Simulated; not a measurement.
# LaSe (Pm-3m): the volume at zero pressure, part 2 of 2

Aim: the volume at which the pressure of LaSe (Pm-3m) vanishes.

DFT PBEsol, scalar-relativistic, plane waves, PAW. Earlier steps stand in the parts before.

**4. A new volume, run 3**

The input, input.yaml:

```yaml
crystal:
  lattice:
    - [3.6514090413, 0.0, 0.0]
    - [0.0, 3.6514090413, 0.0]
    - [0.0, 0.0, 3.6514090413]
  atoms:
    - { symbol: La, position: [0.0, 0.0, 0.0], spin: 0.05 }
    - { symbol: Se, position: [0.5, 0.5, 0.5] }
basis:
  ecutwfc: 420
  ecutrho_ratio: 4
kpoints:
  mp_grid: { grid: [12, 12, 12] }
hamiltonian:
  xc: pbesol
scf:
  occupations: { method: gaussian, width: 0.05 }
output:
  forces: true
  stress: true
  eigenvalues: true
  populations: true
magnetization:
  spin_polarized: true
```

Run with:

```
$ dft run input.yaml --threads 2 --pin off --max-ram 5120MiB --backend cpu --events-out ev --progress --plain --runs-dir out
```

Output:

```text
Warning: where an SCF of this run starts from atoms to list the orders of its open shells, La (site 0, from 0) starts with 0.13 μB on its 4f shell, in the place of the 0.05 μB that the deck gives it: an open f shell starts with all that it can hold by Hund's first rule. To start from spheres of the given moment, type scf.initial_density.shell_occupations: []
Warning: RAYON_NUM_THREADS=2 ignored (pool sized by the plan → 2); use --threads N
La: projections on atomic orbitals take those of the free atom [Kr 4d10] 4f0 5s2 5p6 5d1 6s2, of charge +0.00 (hamiltonian.pseudopotentials.projection_atoms); the dataset's partial waves leave at most 1.9e-5 of an orbital's norm unspanned inside its sphere
Engine: dft, x86_64-unknown-linux-gnu
Pseudopotentials: kind: paw
Pseudopotential: La, paw, valence charge 11, recommended cutoff 420 eV (normal), La.paw
Pseudopotential: Se, paw, valence charge 16, recommended cutoff 420 eV (normal), Se.paw
Functional definition: PBEsol
  exchange = pbesol_x
  correlation = pbesol_c
Crystal: 2 atoms, lattice volume = 48.683 Å³
Basis set: ecut = 420 eV, 949 PW (Γ), exchange–correlation on 50×50×50 points (8 copies of the dense FFT grid, shifted against one another)
Bands: 18, of which v1, the nominal top of the filled ones, is band 14 counted from 1 (13 counted from 0)
Symmetry: 48 space group operations
Space group: Pm-3m (ITA 221), of the structure as read, at distance tolerance 3.7e-5 Å
Magnetic group: BNS 221.92 (UNI 1594), of the structure as read, at distance tolerance 3.7e-5 Å
k-points: 84 of 1728
Non-local potential: La, projectors of the file, l = 0: 3, l = 1: 2, l = 2: 2, l = 3: 3
Non-local potential: Se, projectors of the file, l = 0: 2, l = 1: 2, l = 2: 3, l = 3: 1
PAW form: soft (Blöchl's): semilocal exchange-correlation on the pseudo side does not see the compensation charge
PAW frozen core: La, regenerated for the run's functional, and the local potential with it (the file was generated under x = pbe(κ = 0.804, μ = 0.2195149727645171), c = pbe(β = 0.06672455060314922))
PAW frozen core: Se, regenerated for the run's functional, and the local potential with it (the file was generated under x = pbe(κ = 0.804, μ = 0.2195149727645171), c = pbe(β = 0.06672455060314922))
PAW one-centre angular grid: La, 590 points (default); XC on 64 Gauss nodes
PAW one-centre angular grid: Se, 590 points (default); XC on 64 Gauss nodes
Initial density: superposition of atomic densities (chi_scale 0.1, normalization cell, long waves kept (reshape's long-wave potential 0.00 eV rms))
Starting moments: Σ|m| = 0.05 μB on 1 of 2 sites
Initial wavefunctions: pseudopotential atomic-orbital guess
Functional: x = pbesol(κ = 0.804, μ = 0.12345679012345678), c = pbesol(β = 0.046)
SCF iter   1: F=—  HF=-11590.459903 eV  |F-HF|=—  |Δ(HF+E_count)|=         —  Δρ=3.88e-2 (↑3.45e-2 ↓3.88e-2)  dr2=6.08e0  dr2_m=1.15e-2  M=0.039 μB ∫|m|=0.049 μB  β_m=0.30  ethr=3.10e-3  ⟨swp⟩=4.5  Hψ=11794  notcnv=0
Mixer restart at iter 1: flushing history
preconditioner: auto → Kerker (q_TF=auto, 2.473 Å⁻¹)  [metal: Δε(μ)=0.007 eV  Ē_g=10.165 eV  σ=0.050 eV  W_gap=0.08  n_scr=18 (ndim 8)  ℏωp=20.6 eV  f_vac=0.000  D(μ)=2.08/eV (n_scr^D=18)]
spin=Collinear: Kerker preconditioning applied to the charge; magnetization (m = ρ↑ − ρ↓) channel mixes plain (no charge-response kernel on spin).
SCF iter   2: F=—  HF=-11589.701772 eV  |F-HF|=—  |Δ(HF+E_count)|=   7.58e-1  Δρ=2.24e-2 (↑2.15e-2 ↓2.24e-2)  dr2=1.99e0  dr2_m=8.32e-3  M=0.029 μB ∫|m|=0.033 μB  β_m=0.46  ethr=3.10e-3  ⟨swp⟩=3.1  Hψ=6340  notcnv=0  defer=43
SCF iter   3: F=—  HF=-11589.250963 eV  |F-HF|=—  |Δ(HF+E_count)|=   4.51e-1  Δρ=8.94e-3 (↑8.94e-3 ↓8.94e-3)  dr2=2.75e-1  dr2_m=9.22e-4  M=0.023 μB ∫|m|=0.025 μB  β_m=0.56  ethr=3.10e-3  ⟨swp⟩=2.9  Hψ=5104  notcnv=0  defer=44
SCF iter   4: F=—  HF=-11589.129072 eV  |F-HF|=—  |Δ(HF+E_count)|=   1.22e-1  Δρ=2.69e-3 (↑2.65e-3 ↓2.69e-3)  dr2=7.05e-3  dr2_m=2.58e-5  M=0.022 μB ∫|m|=0.023 μB  β_m=0.69  ethr=1.02e-3  ⟨swp⟩=3.0  Hψ=5617  notcnv=0  defer=47
SCF iter   5: F=—  HF=-11589.130796 eV  |F-HF|=—  |Δ(HF+E_count)|=   1.72e-3  Δρ=8.83e-4 (↑8.83e-4 ↓8.59e-4)  dr2=1.10e-3  dr2_m=4.81e-6  M=0.022 μB ∫|m|=0.023 μB  β_m=0.70  ethr=2.61e-5  ⟨swp⟩=2.4  Hψ=6249  notcnv=0  defer=54
SCF iter   6: F=—  HF=-11589.130862 eV  |F-HF|=—  |Δ(HF+E_count)|=   6.64e-5  Δρ=2.56e-4 (↑2.56e-4 ↓2.55e-4)  dr2=1.43e-4  dr2_m=8.14e-9  M=0.023 μB ∫|m|=0.023 μB  β_m=0.85  ethr=4.08e-6  ⟨swp⟩=2.7  Hψ=5105  notcnv=0  defer=54
SCF iter   7: F=—  HF=-11589.130835 eV  |F-HF|=—  |Δ(HF+E_count)|=   2.75e-5  Δρ=4.03e-5 (↑4.03e-5 ↓4.03e-5)  dr2=7.23e-6  dr2_m=5.01e-10  M=0.023 μB ∫|m|=0.023 μB  β_m=0.92  ethr=5.30e-7  ⟨swp⟩=2.6  Hψ=5050  notcnv=0  defer=54
SCF iter   8: F=—  HF=-11589.130829 eV  |F-HF|=—  |Δ(HF+E_count)|=   5.49e-6  Δρ=5.44e-6 (↑5.44e-6 ↓5.33e-6)  dr2=3.02e-8  dr2_m=1.31e-10  M=0.023 μB ∫|m|=0.023 μB  β_m=0.96  ethr=2.68e-8  ⟨swp⟩=2.6  Hψ=5297  notcnv=0  defer=54
SCF iter   9: F=-11589.130829 eV  HF=-11589.130829 eV  |F-HF|=3.04e-10  |Δ(HF+E_count)|=   3.08e-9  Δρ=8.89e-7 (↑8.89e-7 ↓7.71e-7)  dr2=7.71e-10  dr2_m=1.89e-11  M=0.023 μB ∫|m|=0.023 μB  ethr=1.12e-10  ⟨swp⟩=5.5  Hψ=14098  notcnv=0
SCF 1 converged in 9 iterations: F = -11589.130829 eV  dr2 = 7.71e-10
SCF converged after 9 iterations
Magnetization: 0.0227 μB (13.5114 up, 13.4886 down)
Absolute magnetization: 0.0232 μB (∫|ρ↑−ρ↓|, with the PAW one-centre terms)
Spin contamination: 0.0000 ħ² per cell (⟨S²⟩ above its minimum at these occupations)
Per-site moments (μB) at R_I (Å): [(0.010797721827931404, 1.3044128581167678), (0.00046335617710898053, 1.3044128581167678)]
Free energy (F): -11589.130829 eV
Harris-Foulkes:  -11589.130829 eV  (|F-HF|=3.04e-10)
Internal energy: -11589.128162 eV  (E = F + TS)
E sigma→0 (E₀):  -11589.129496 eV
Entropy (-TS):   -0.002667 eV (-1.334 meV/atom)
Fermi energy:    13.901677 eV
--- Per-component energies (eV) ---
  E_band       = -323.547865
  E_kinetic    = 315.148790
  E_local      = -2558.797724  (includes V_loc(G=0)·N_el)
  E_nonlocal   = -496.126765
  E_hartree    = 1255.919504
  E_xc         = -244.212524
  E_vxc        = -248.763669  (∫ρ·V_xc dr)
  E_paw        = -7196.485822  (= ΣΔE_a)
  E_vpaw       = 153.153419  (= ΣTr[D̂ρ^β])
  E_aug_tail   = -0.000622  (compensation charges beyond the density's cutoff)
  E_ewald      = -2665.750959
  E_core_change = 1.177960  (= ΣΔE_core)
  E_smearing   = -0.002667  (= −TS)
  E_closure    = 0.000000  (closes the sum)
  Σ components = -11589.130829   (vs F -11589.130829, Δ=0.00e0)
--- Forces (eV/Å), atoms counted from 1 ---
  atom   1  La    -0.00000000    -0.00000000    -0.00000000
  atom   2  Se    -0.00000000    -0.00000000    -0.00000000
  max |Σ_I F_I| component: 1.45e-30 eV/Å
--- Stress (GPa, compression-positive) ---
       -0.003067       0.000000       0.000000
        0.000000      -0.003067      -0.000000
       -0.000000      -0.000000      -0.003067
  P = ⅓ Tr σ = -0.0031 GPa (-0.031 kbar)
--- Band table (eV; the first three rows and the last of 168) ---
  k-point 0 ↑: bands = ["-34.2852", "-34.2852", "-34.2852", "-34.2815", "-34.2815", "-19.2016", "-2.5197", "-2.5197", "-2.5197", "-0.2982", "11.8361", "11.8361", "11.8361", "12.2734", "12.2734", "15.4629", "15.4629", "15.4629"]
  k-point 1 ↑: bands = ["-34.2853", "-34.2853", "-34.2852", "-34.2815", "-34.2814", "-19.1949", "-2.6638", "-2.5106", "-2.5106", "-0.1649", "11.2481", "11.7756", "11.7756", "12.3233", "12.7345", "15.4397", "15.4608", "15.4608"]
  k-point 2 ↑: bands = ["-34.2853", "-34.2853", "-34.2852", "-34.2815", "-34.2812", "-19.1765", "-2.9994", "-2.4855", "-2.4855", "0.1488", "10.3447", "11.6101", "11.6101", "12.4689", "13.4526", "15.3677", "15.4574", "15.4574"]
  k-point 83 ↓: bands = ["-34.2858", "-34.2858", "-34.2858", "-34.2799", "-34.2799", "-18.9117", "-3.1877", "-3.1877", "-3.1877", "0.9844", "8.1262", "8.1262", "8.1262", "15.5258", "15.5258", "15.5258", "15.7843", "15.8203"]
--- Löwdin populations: 2 sites ---
  site symbol       q [e]    m [muB]
     0     La     10.8423     0.0225
     1     Se     16.1150    -0.0002
  spilling = 0.001583 (of n_electrons = 27.000000)
```

Wall time 12 s (2 threads of Intel Xeon at 2.50GHz (Skylake/Cascade Lake), shared host); peak memory 0.47 GiB.


**5. The runs together**

```
run  functional  volume (Å³/atom)  pressure (GPa)  energy from the first of its functional (meV/atom)    k mesh
  1      PBEsol            25.606           -3.55                                                 0.0  12×12×12
  2      PBEsol            25.001           -1.97                                               -10.5  12×12×12
  3      PBEsol            24.342            0.00                                               -14.6  12×12×12
```

**6. Outcome**

The summary covers parts 1 to 2. Changes of volume or cell count from the first structure of part 1.

| quantity | value |
| --- | --- |
| volume | 24.342 Å³/atom |
| pressure | 0.00 GPa |
| conventional cell | a = 3.651 Å, b = 3.651 Å, c = 3.651 Å, α = 90.00°, β = 90.00°, γ = 90.00° |
| gap on the mesh | none (metal) |

What this shows: The volume went from 25.61 to 24.34 Å³/atom (-4.9 %), where 0.00 GPa is left.
